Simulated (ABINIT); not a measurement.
Input of an ABINIT 10.8.3 (patched build) run:

run.abi

```
# Datasets: one volume each
ndtset 7
scalecart1 3*0.9795861087
scalecart2 3*0.9864848297
scalecart3 3*0.9932883884
scalecart4 3*1.0000000000
scalecart5 3*1.0066227096
scalecart6 3*1.0131594038
scalecart7 3*1.0196128224

# Pseudopotentials
pp_dirpath "./"
pseudos "Cu.GGA_PBE-JTH.xml, O.GGA_PBE-JTH.xml"

# Structure
acell 4.6562188745 4.6562188745 4.6562188745 Angstrom
rprim
    -0.4344688372     0.4344688372     0.7889699988
     0.4344688372    -0.4344688372     0.7889699988
     0.4344688372     0.4344688372    -0.7889699988
ntypat 2
znucl 29 8
natom 5
typat 1 1 1 2 2
xred
     0.0000000000     0.0000000000     0.0000000000
     0.7500000000     0.2500000000     0.5000000000
     0.2500000000     0.7500000000     0.5000000000
     0.5000000000     0.0000000000     0.5000000000
     0.0000000000     0.5000000000     0.5000000000

# Plane-wave basis
ecut 707.496042 eV
pawecutdg 48.0
pawxcdev 0

# k points
kptopt 1
ngkpt 9 9 9
nshiftk 1
shiftk 0.0 0.0 0.0

# Exchange and correlation
ixc -116133

# Bands and occupations
nband 42
occopt 3
tsmear 0.00183747

# SCF cycle
nstep 100
tolvrs 1.0e-9

# Output
iomode 3
prtwf 0
prtden 0
prteig 0
prtebands 0
```

Potentials or basis: JTH PAW PBE v2.0.

Command:

```console
$ mpirun --bind-to none -np 4 abinit run.abi > log 2>&1
```

(1) Estimate the bulk modulus at fixed shape and positions.

(2) What does it give for the equilibrium volume?

(3) Estimate the pressure derivative of the bulk modulus.

Results:

(1) 153 GPa.

(2) 11.56 Å³/atom.

(3) 4.9.

Caveat: pressures at fixed basis lie under the slope of the energies; the cell was scaled at fixed shape and fractional positions, which overstates the stiffness of a crystal with free parameters, most of all of layers and chains; the PAW data sets were made with another functional, which shifts forces and pressure a little; the run has no spin polarisation; the atomic spheres overlap.

Timing: the PBEsol equation of state behind this (5 atoms in its input) needed 17 min (wall time) on 4 MPI ranks of Intel Xeon 6975P-C (Granite Rapids). The host was shared with other jobs, which can slow a run.
